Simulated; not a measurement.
# ZnAu: how the settings move a relaxation

Question: which choices in the input matter for ZnAu?

Computed with an electronic-structure code (reference: DFT, PBEsol, PAW with the program's default frozen-core files, scalar-relativistic; relaxation of cell and atoms, unless a step's input says otherwise).

2 further runs of the same task are left out: 2 that didn't finish.

## (1) The system as given

It takes space group Pm-3m (No. 221, cubic). The conventional cell has a = 3.147 Å, b = 3.147 Å, c = 3.147 Å, α = 90.00°, β = 90.00°, γ = 90.00°. Zn (site symmetry m-3m) has 8 Au at 2.73 Å as nearest neighbours. Around Au (site symmetry m-3m) lie 8 Zn at 2.73 Å.

Structure file:

```cif
data_structure
_symmetry_space_group_name_H-M 'P 1'
_symmetry_Int_Tables_number 1
_cell_length_a 3.1470
_cell_length_b 3.1470
_cell_length_c 3.1470
_cell_angle_alpha 90.000
_cell_angle_beta 90.000
_cell_angle_gamma 90.000
_cell_volume 31.17
loop_
_atom_site_label
_atom_site_type_symbol
_atom_site_fract_x
_atom_site_fract_y
_atom_site_fract_z
_atom_site_occupancy
Zn1 Zn 0.50000 0.50000 0.50000 1
Au1 Au 0.00000 0.00000 0.00000 1
```

## (2) Baseline

Contents of input.yaml:

```yaml
crystal:
  lattice:
    - [3.147, 0.0, 0.0]
    - [0.0, 3.147, 0.0]
    - [0.0, 0.0, 3.147]
  atoms:
    - { symbol: Zn, position: [0.5, 0.5, 0.5] }
    - { symbol: Au, position: [0.0, 0.0, 0.0] }
kpoints:
  mp_grid: { grid: [16, 16, 16] }
scf:
  occupations: { method: fermi_dirac, width: 0.05 }
hamiltonian:
  xc: pbesol
  pseudopotentials: { kind: paw }
relax:
  f_tol: 0.002
  max_steps: 80
  cell: {}
output:
  forces: true
  stress: true
```

Launch:

```sh
$ dft run input.yaml --threads 1 --pin off --max-ram 2048MiB --backend cpu --events-out ev --progress --plain --runs-dir out
```

Excerpt of the output:

```text
[...]
Basis set: ecut = 420 eV, 619 PW (Γ), exchange–correlation on 48×48×48 points (8 copies of the dense FFT grid, shifted against one another)
[...]
k-points: 165 of 4096
[...]
SCF iter   1: F=—  HF=-16288.452962 eV  |F-HF|=—  |Δ(HF+E_count)|=         —  Δρ=4.91e-3  dr2=4.65e-3  ethr=1.77e-3  ⟨swp⟩=5.4  Hψ=13961  notcnv=0
preconditioner: auto → none  [metal: Δε(μ)=0.057 eV  Ē_g=12.664 eV  σ=0.050 eV  W_gap=0.27  n_scr=6 (ndim 8)  ℏωp=31.9 eV  f_vac=0.000  D(μ)=0.46/eV (n_scr^D=0)  sad-step TF]
SCF iter   2: F=—  HF=-16288.452727 eV  |F-HF|=—  |Δ(HF+E_count)|=   2.35e-4  Δρ=1.43e-3  dr2=4.57e-4  ethr=1.50e-5  ⟨swp⟩=2.0  Hψ=7023  notcnv=0  defer=33
[...]
relax step   1: F+E_penalty+E_count = -16288.45249008 eV  Δ(F+E_penalty+E_count) = +0.000e0 eV  max|allowed force component| = 4.404e-30 eV/Å  Δτ_max = 0.0000 Å  P = -2.458 GPa  Ω = 31.167 Å³  (6 SCF iters, dr2 threshold 1.00e-7 eV, accepted)
[...]
relax step   2: F+E_penalty+E_count = -16288.45585220 eV  Δ(F+E_penalty+E_count) = -3.362e-3 eV  max|allowed force component| = 1.052e-30 eV/Å  Δτ_max = 0.0000 Å  P = +1.525 GPa  Ω = 30.291 Å³  energy of the carried Pulay correction = +4.729e-4 eV  (6 SCF iter
[...]
relax step   3: F+E_penalty+E_count = -16288.45715945 eV  Δ(F+E_penalty+E_count) = -1.307e-3 eV  max|allowed force component| = 2.432e-30 eV/Å  Δτ_max = 0.0000 Å  P = -0.061 GPa  Ω = 30.620 Å³  energy of the carried Pulay correction = +2.935e-4 eV  (5 SCF iter
[...]
relax step   4: F+E_penalty+E_count = -16288.45716883 eV  Δ(F+E_penalty+E_count) = -9.383e-6 eV  max|allowed force component| = 7.363e-30 eV/Å  Δτ_max = 0.0000 Å  P = -0.001 GPa  Ω = 30.607 Å³  energy of the carried Pulay correction = +3.004e-4 eV  (4 SCF iter
[...]
SCF iter   5: F=—  HF=-16288.456868 eV  |F-HF|=—  |Δ(HF+E_count)|=   1.67e-9  Δρ=1.05e-6  dr2=1.26e-10  ethr=2.14e-11  ⟨swp⟩=2.0  Hψ=4168  notcnv=0
SCF iter   6: F=-16288.456868 eV  HF=-16288.456868 eV  |F-HF|=0.00e0  |Δ(HF+E_count)|=  4.37e-11  Δρ=7.69e-8  dr2=7.80e-13  ethr=1.00e-12  ⟨swp⟩=4.3  Hψ=14815  notcnv=0
[...]
relax step   5: F+E_penalty+E_count = -16288.45686756 eV  Δ(F+E_penalty+E_count) = +3.013e-4 eV  max|allowed force component| = 2.104e-30 eV/Å  Δτ_max = 0.0000 Å  P = +0.001 GPa  Ω = 30.607 Å³  stress off target by 1.46e-3 GPa  SCF on the basis re-selected at 
[...]
SCF converged after 6 iterations
Free energy (F): -16288.456868 eV
[...]
E sigma→0 (E₀):  -16288.455034 eV
[...]
Fermi energy:    17.280415 eV
[...]
  P = ⅓ Tr σ = 0.0015 GPa (0.015 kbar)
--- Relaxed structure (4 steps of the walk, 4 accepted, 1 SCFs on fresh bases) ---
[...]
```

Wall time 21 s (1 thread of Arm Neoverse V2, shared host); peak memory 0.37 GiB.

## (3) Changed: starting moments, ecutrho_ratio 8, spin_polarized true

Edit input.yaml of step 2 so:

```diff
@@ -6,4 +6,4 @@
   atoms:
-    - { symbol: Zn, position: [0.5, 0.5, 0.5] }
-    - { symbol: Au, position: [0.0, 0.0, 0.0] }
+    - { symbol: Zn, position: [0.5, 0.5, 0.5], spin: -4.0 }
+    - { symbol: Au, position: [0.0, 0.0, 0.0], spin: -2.0 }
 kpoints:
@@ -22 +22,5 @@
   stress: true
+basis:
+  ecutrho_ratio: 8
+magnetization:
+  spin_polarized: true
```

Launch:

```sh
$ dft run input.yaml --threads 1 --pin off --max-ram 2048MiB --backend cpu --events-out ev --progress --plain --runs-dir out
```

Log:

```text
Engine: dft
Pseudopotentials: kind: paw
Pseudopotential: Zn, paw, valence charge 12, recommended cutoff 420 eV (normal), Zn.paw
Pseudopotential: Au, paw, valence charge 19, recommended cutoff 420 eV (normal), Au.paw
Functional definition: PBEsol
  exchange = pbesol_x
  correlation = pbesol_c
Crystal: 2 atoms, lattice volume = 31.167 Å³
Basis set: ecut = 420 eV, 619 PW (Γ), exchange–correlation on 60×60×60 points (8 copies of the dense FFT grid, shifted against one another)
Bands: 23, of which v1, the nominal top of the filled ones, is band 16 counted from 1 (15 counted from 0)
Symmetry: 48 space group operations
Space group: Pm-3m (ITA 221), of the structure as read, at distance tolerance 3.1e-5 Å
Magnetic group: BNS 221.92 (UNI 1594), of the structure as read, at distance tolerance 3.1e-5 Å
k-points: 165 of 4096
Non-local potential: Zn, projectors of the file, l = 0: 2, l = 1: 2, l = 2: 3, l = 3: 1
Non-local potential: Au, projectors of the file, l = 0: 3, l = 1: 2, l = 2: 2, l = 3: 1
PAW form: soft (Blöchl's): semilocal exchange-correlation on the pseudo side does not see the compensation charge
PAW frozen core: Zn, regenerated for the run's functional, and the local potential with it (the file was generated under x = pbe(κ = 0.804, μ = 0.2195149727645171), c = pbe(β = 0.06672455060314922))
PAW frozen core: Au, regenerated for the run's functional, and the local potential with it (the file was generated under x = pbe(κ = 0.804, μ = 0.2195149727645171), c = pbe(β = 0.06672455060314922))
PAW one-centre angular grid: Zn, 590 points (default); XC on 64 Gauss nodes
PAW one-centre angular grid: Au, 590 points (default); XC on 64 Gauss nodes
Initial density: superposition of atomic densities (chi_scale 0.1, normalization cell, long waves kept (reshape's long-wave potential 0.00 eV rms))
Starting moments: Σ|m| = 6 μB on 2 of 2 sites
Initial wavefunctions: pseudopotential atomic-orbital guess
Functional: x = pbesol(κ = 0.804, μ = 0.12345679012345678), c = pbesol(β = 0.046)
SCF iter   1: F=—  HF=-16287.726015 eV  |F-HF|=—  |Δ(HF+E_count)|=         —  Δρ=3.63e-1 (↑3.63e-1 ↓3.28e-1)  dr2=1.12e1  dr2_m=3.23e1  M=-0.449 μB ∫|m|=0.453 μB  β_m=0.30  ethr=3.10e-3  ⟨swp⟩=5.3  Hψ=30955  notcnv=0
preconditioner: auto → none  [metal: Δε(μ)=0.014 eV  Ē_g=16.328 eV  σ=0.050 eV  W_gap=0.07  n_scr=6 (ndim 8)  ℏωp=31.9 eV  f_vac=0.000  D(μ)=0.73/eV (n_scr^D=6)  sad-step TF]
SCF iter   2: F=—  HF=-16287.546515 eV  |F-HF|=—  |Δ(HF+E_count)|=   1.80e-1  Δρ=2.48e-1 (↑2.48e-1 ↓2.34e-1)  dr2=3.24e0  dr2_m=1.61e1  M=-0.245 μB ∫|m|=0.249 μB  β_m=0.30  ethr=3.10e-3  ⟨swp⟩=2.8  Hψ=16778  notcnv=0  defer=605
SCF iter   3: F=—  HF=-16287.559191 eV  |F-HF|=—  |Δ(HF+E_count)|=   1.27e-2  Δρ=1.70e-1 (↑1.70e-1 ↓1.67e-1)  dr2=1.05e-1  dr2_m=8.10e0  M=-0.136 μB ∫|m|=0.141 μB  β_m=0.30  ethr=3.10e-3  ⟨swp⟩=2.4  Hψ=13187  notcnv=0  defer=621
SCF iter   4: F=—  HF=-16287.992213 eV  |F-HF|=—  |Δ(HF+E_count)|=   4.33e-1  Δρ=1.20e-1 (↑1.20e-1 ↓1.19e-1)  dr2=4.40e-2  dr2_m=4.08e0  M=-0.099 μB ∫|m|=0.102 μB  β_m=0.30  ethr=3.39e-4  ⟨swp⟩=2.9  Hψ=17786  notcnv=0  defer=609
SCF iter   5: F=—  HF=-16288.214208 eV  |F-HF|=—  |Δ(HF+E_count)|=   2.22e-1  Δρ=8.59e-2 (↑8.44e-2 ↓8.59e-2)  dr2=1.65e-3  dr2_m=2.07e0  M=-0.071 μB ∫|m|=0.074 μB  β_m=0.30  ethr=1.42e-4  ⟨swp⟩=2.3  Hψ=12316  notcnv=0  defer=609
SCF iter   6: F=—  HF=-16288.330086 eV  |F-HF|=—  |Δ(HF+E_count)|=   1.16e-1  Δρ=6.13e-2 (↑6.01e-2 ↓6.13e-2)  dr2=8.93e-4  dr2_m=1.05e0  M=-0.050 μB ∫|m|=0.053 μB  β_m=0.30  ethr=5.34e-6  ⟨swp⟩=2.0  Hψ=12532  notcnv=0  defer=612
SCF iter   7: F=—  HF=-16288.391028 eV  |F-HF|=—  |Δ(HF+E_count)|=   6.09e-2  Δρ=4.35e-2 (↑4.30e-2 ↓4.35e-2)  dr2=7.77e-5  dr2_m=5.34e-1  M=-0.036 μB ∫|m|=0.038 μB  β_m=0.30  ethr=2.88e-6  ⟨swp⟩=2.0  Hψ=13858  notcnv=0  defer=612
Mixer restart at iter 7: flushing history
spin-set hold released at iteration 7 (site moments contracting): the magnetisation degrees of freedom join the quasi-Newton model from the next iteration; the mixer history was flushed
SCF iter   8: F=—  HF=-16288.420970 eV  |F-HF|=—  |Δ(HF+E_count)|=   2.99e-2  Δρ=3.09e-2 (↑3.08e-2 ↓3.09e-2)  dr2=6.25e-6  dr2_m=2.72e-1  M=-0.026 μB ∫|m|=0.028 μB  β_m=0.65  ethr=2.51e-7  ⟨swp⟩=2.0  Hψ=11588  notcnv=0  defer=611
SCF iter   9: F=—  HF=-16288.452546 eV  |F-HF|=—  |Δ(HF+E_count)|=   3.16e-2  Δρ=7.57e-4 (↑7.57e-4 ↓5.73e-4)  dr2=4.26e-4  dr2_m=5.67e-6  M=0.000 μB ∫|m|=0.001 μB  β_m=0.59  ethr=2.01e-8  ⟨swp⟩=3.1  Hψ=17165  notcnv=0  defer=611
SCF iter  10: F=—  HF=-16288.452584 eV  |F-HF|=—  |Δ(HF+E_count)|=   3.73e-5  Δρ=7.58e-4 (↑6.65e-4 ↓7.58e-4)  dr2=5.26e-4  dr2_m=1.36e-6  M=0.000 μB ∫|m|=0.001 μB  β_m=0.45  ethr=2.01e-8  ⟨swp⟩=3.0  Hψ=17023  notcnv=0  defer=612
SCF iter  11: F=—  HF=-16288.452380 eV  |F-HF|=—  |Δ(HF+E_count)|=   2.04e-4  Δρ=8.45e-5 (↑8.45e-5 ↓4.90e-5)  dr2=6.14e-7  dr2_m=1.24e-6  M=0.000 μB ∫|m|=0.001 μB  β_m=0.71  ethr=2.01e-8  ⟨swp⟩=3.1  Hψ=15224  notcnv=0  defer=613
SCF iter  12: F=—  HF=-16288.452383 eV  |F-HF|=—  |Δ(HF+E_count)|=   2.70e-6  Δρ=5.38e-5 (↑4.80e-5 ↓5.38e-5)  dr2=3.01e-6  dr2_m=7.70e-9  M=0.000 μB ∫|m|=0.000 μB  β_m=0.53  ethr=1.98e-9  ⟨swp⟩=2.0  Hψ=13129  notcnv=0  defer=613
SCF iter  13: F=—  HF=-16288.452382 eV  |F-HF|=—  |Δ(HF+E_count)|=   1.08e-6  Δρ=3.58e-6 (↑2.84e-6 ↓3.58e-6)  dr2=8.60e-10  dr2_m=2.70e-9  M=0.000 μB ∫|m|=0.000 μB  β_m=0.77  ethr=3.23e-10  ⟨swp⟩=2.7  Hψ=27283  notcnv=0
SCF iter  14: F=—  HF=-16288.452382 eV  |F-HF|=—  |Δ(HF+E_count)|=   4.40e-9  Δρ=1.17e-6 (↑1.10e-6 ↓1.17e-6)  dr2=4.84e-12  dr2_m=3.68e-10  M=0.000 μB ∫|m|=0.000 μB  β_m=0.88  ethr=2.77e-12  ⟨swp⟩=2.5  Hψ=15610  notcnv=0
SCF iter  15: F=-16288.452382 eV  HF=-16288.452382 eV  |F-HF|=5.46e-12  |Δ(HF+E_count)|=  6.89e-10  Δρ=7.92e-8 (↑7.92e-8 ↓7.10e-8)  dr2=4.86e-13  dr2_m=1.39e-12  M=0.000 μB ∫|m|=0.000 μB  ethr=1.00e-12  ⟨swp⟩=2.1  Hψ=13219  notcnv=0
WARN: the starting moments were not kept: the SCF closed with an absolute magnetisation of 1.2e-6 μB, where they sum to 6 μB in size (2 sites). That is at most 0.1 of that sum. Measured as dr2_m measures the in/out step, that magnetisation stands 1.9e-13 eV from none, at or under the dr2_threshold of 1.0e-7 eV: it is no larger than a step whose dr2_m would equal this threshold. The system may hold no moment; this SCF shows only that its start led to no more than that. To try another start: raise the starting moments (crystal.atoms[].spin, magnetization.per_species, magnetization.initial_magnetization, or on a non-collinear deck that types none of these the spinor_matrix: blocks that start its atoms; where the total moment is fixed, keep their sum and leave initial_magnetization as it is; typed ones take the place of any that the run laid by itself, positive ones on a crystal's lanthanoids without a Hubbard term where scf.initial_density.shell_occupations: [] is typed) or, if the notice of its spin-set hold's release reads "site moments contracting" or "site moments show no strong build", lengthen the hold (scf.mixing.spin_hold: { on: { confirm: 4 } }). Each may lead to a state that holds a moment. A second SCF, from the converged charge density, with the starting moments and any scf.initial_density.shell_occupations laid on it anew, would have followed, and was not run: the deck does not ask for one (magnetization.retry_lost_moments is false, the default). To let it run, set magnetization.retry_lost_moments: true and run the deck again, where that key's refused combinations let it; where memory then withholds it, that run's warning says so.
SCF 1 converged in 15 iterations: F = -16288.452382 eV  dr2 = 4.86e-13
relax step   1: F+E_penalty+E_count = -16288.45238158 eV  Δ(F+E_penalty+E_count) = +0.000e0 eV  max|allowed force component| = 1.026e-29 eV/Å  Δτ_max = 0.0000 Å  P = -2.458 GPa  Ω = 31.167 Å³  (15 SCF iters, dr2 threshold 1.00e-7 eV, accepted)
[... 18 lines left out ...]
relax step   2: F+E_penalty+E_count = -16288.45574588 eV  Δ(F+E_penalty+E_count) = -3.364e-3 eV  max|allowed force component| = 3.616e-30 eV/Å  Δτ_max = 0.0000 Å  P = +1.524 GPa  Ω = 30.291 Å³  energy of the carried Pulay correction = +4.736e-4 eV  (8 SCF iters, dr2 threshold 2.00e-7 eV, accepted)
[... 15 lines left out ...]
relax step   3: F+E_penalty+E_count = -16288.45705207 eV  Δ(F+E_penalty+E_count) = -1.306e-3 eV  max|allowed force component| = 1.381e-30 eV/Å  Δτ_max = 0.0000 Å  P = -0.061 GPa  Ω = 30.620 Å³  energy of the carried Pulay correction = +2.939e-4 eV  (8 SCF iters, dr2 threshold 2.00e-7 eV, accepted)
[... 13 lines left out ...]
relax step   4: F+E_penalty+E_count = -16288.45706146 eV  Δ(F+E_penalty+E_count) = -9.392e-6 eV  max|allowed force component| = 1.183e-30 eV/Å  Δτ_max = 0.0000 Å  P = -0.001 GPa  Ω = 30.607 Å³  energy of the carried Pulay correction = +3.008e-4 eV  (6 SCF iters, dr2 threshold 9.22e-9 eV, accepted)
[... 11 lines left out ...]
relax step   5: F+E_penalty+E_count = -16288.45676075 eV  Δ(F+E_penalty+E_count) = +3.007e-4 eV  max|allowed force component| = 1.052e-30 eV/Å  Δτ_max = 0.0000 Å  P = +0.001 GPa  Ω = 30.607 Å³  stress off target by 1.42e-3 GPa  SCF on the basis re-selected at this cell (its energy is not comparable with the rows above)  (6 SCF iters)
basis re-selected at this cell: Δ(F+E_penalty+E_count) = +3.007e-4 eV, ΔP = +0.003 GPa vs the last step (what re-selecting the basis moved, of the pressure what is left beyond the Pulay correction that the steps carried, after the strain that the cell walked since its last selection, with what the two solves' SCF thresholds leave and, on support functions, any second-order correction that the steps lacked; it is no measure of the basis error at this ecutwfc). This SCF's stress stands 1.42e-3 GPa from its target on what of the cell is left free (relax.cell.stress_tol is 5.00e-2 GPa) and its largest allowed force component is 1.05e-30 eV/Å (relax.f_tol is 2.00e-3 eV/Å): within both
SCF converged after 6 iterations
Magnetization: -0.0000 μB (15.5000 up, 15.5000 down)
Absolute magnetization: 0.0000 μB (∫|ρ↑−ρ↓|, with the PAW one-centre terms)
Spin contamination: 0.0000 ħ² per cell (⟨S²⟩ above its minimum at these occupations)
Per-site moments (μB) at R_I (Å): [(-1.3592882851609352e-8, 1.1174531100471687), (1.5097173271363242e-8, 1.1174531100471687)]
Free energy (F): -16288.456761 eV
Harris-Foulkes:  -16288.456761 eV  (|F-HF|=1.82e-12)
Internal energy: -16288.453094 eV  (E = F + TS)
E sigma→0 (E₀):  -16288.454927 eV
Entropy (-TS):   -0.003667 eV (-1.834 meV/atom)
Fermi energy:    17.280442 eV
--- Per-component energies (eV) ---
  E_band       = -161.205549
  E_kinetic    = 736.767518
  E_local      = -3214.858326  (includes V_loc(G=0)·N_el)
  E_nonlocal   = 690.412616
  E_hartree    = 1356.620535
  E_xc         = -363.535208
  E_vxc        = -328.827683  (∫ρ·V_xc dr)
  E_paw        = -11355.333685  (= ΣΔE_a)
  E_vpaw       = -757.940711  (= ΣTr[D̂ρ^β])
  E_aug_tail   = -0.000037  (compensation charges beyond the density's cutoff)
  E_ewald      = -4139.633340
  E_core_change = 1.106834  (= ΣΔE_core)
  E_smearing   = -0.003667  (= −TS)
  E_closure    = 0.000000  (closes the sum)
  Σ components = -16288.456761   (vs F -16288.456761, Δ=0.00e0)
--- Forces (eV/Å), atoms counted from 1 ---
  atom   1  Zn     0.00000000    -0.00000000     0.00000000
  atom   2  Au     0.00000000    -0.00000000     0.00000000
  max |Σ_I F_I| component: 2.10e-30 eV/Å
--- Stress (GPa, compression-positive) ---
        0.001424      -0.000000      -0.000000
       -0.000000       0.001424      -0.000000
       -0.000000      -0.000000       0.001424
  P = ⅓ Tr σ = 0.0014 GPa (0.014 kbar)
--- Relaxed structure (4 steps of the walk, 4 accepted, 1 SCFs on fresh bases) ---
  F+E_penalty+E_count = -16288.45676075 eV   max|allowed force component| = 1.052e-30 eV/Å   (the final SCF, on the basis selected at the relaxed cell)
  cell:  # Å, volume = 30.6072 Å³
    - [3.128057473418266, -1.3040150665121908e-34, 3.2098832406453924e-35]
    - [-1.3040150665121908e-34, 3.128057473418266, -6.419766481290786e-35]
    - [-6.419766481290787e-35, -6.419766481290786e-35, 3.128057473418266]
  atoms:
    - { symbol: Zn, position: [0.5, 0.5, 0.5] }
    - { symbol: Au, position: [-8.159855711842326e-35, -2.2312105462042668e-36, 7.649864729853114e-36] }
```

Run time: 61 s. Hardware: 1 thread of Arm Neoverse V2, shared host; peak memory 0.47 GiB.

With the changed spin polarisation and numerical grids the energy stays within 0.5 meV/atom: no moment survives, so both runs end on the same non-magnetic state.

## (4) All runs together

| run | ending | energy change | pressure (GPa) | gap (eV) | force (eV/Å) | cycles | time |
| --- | --- | --- | --- | --- | --- | --- | --- |
| reference | converged | 0 | 0.0 | 0.00 | 0.00 | 27 | 21 s |
| 1: starting moments, ecutrho_ratio 8, spin_polarized true | converged | +0.1 meV/atom | 0.0 | 0.00 | 0.00 | 43 | 61 s |

What this shows: With the changed spin polarisation and numerical grids the energy stays within 0.5 meV/atom: no moment survives, so both runs end on the same non-magnetic state.
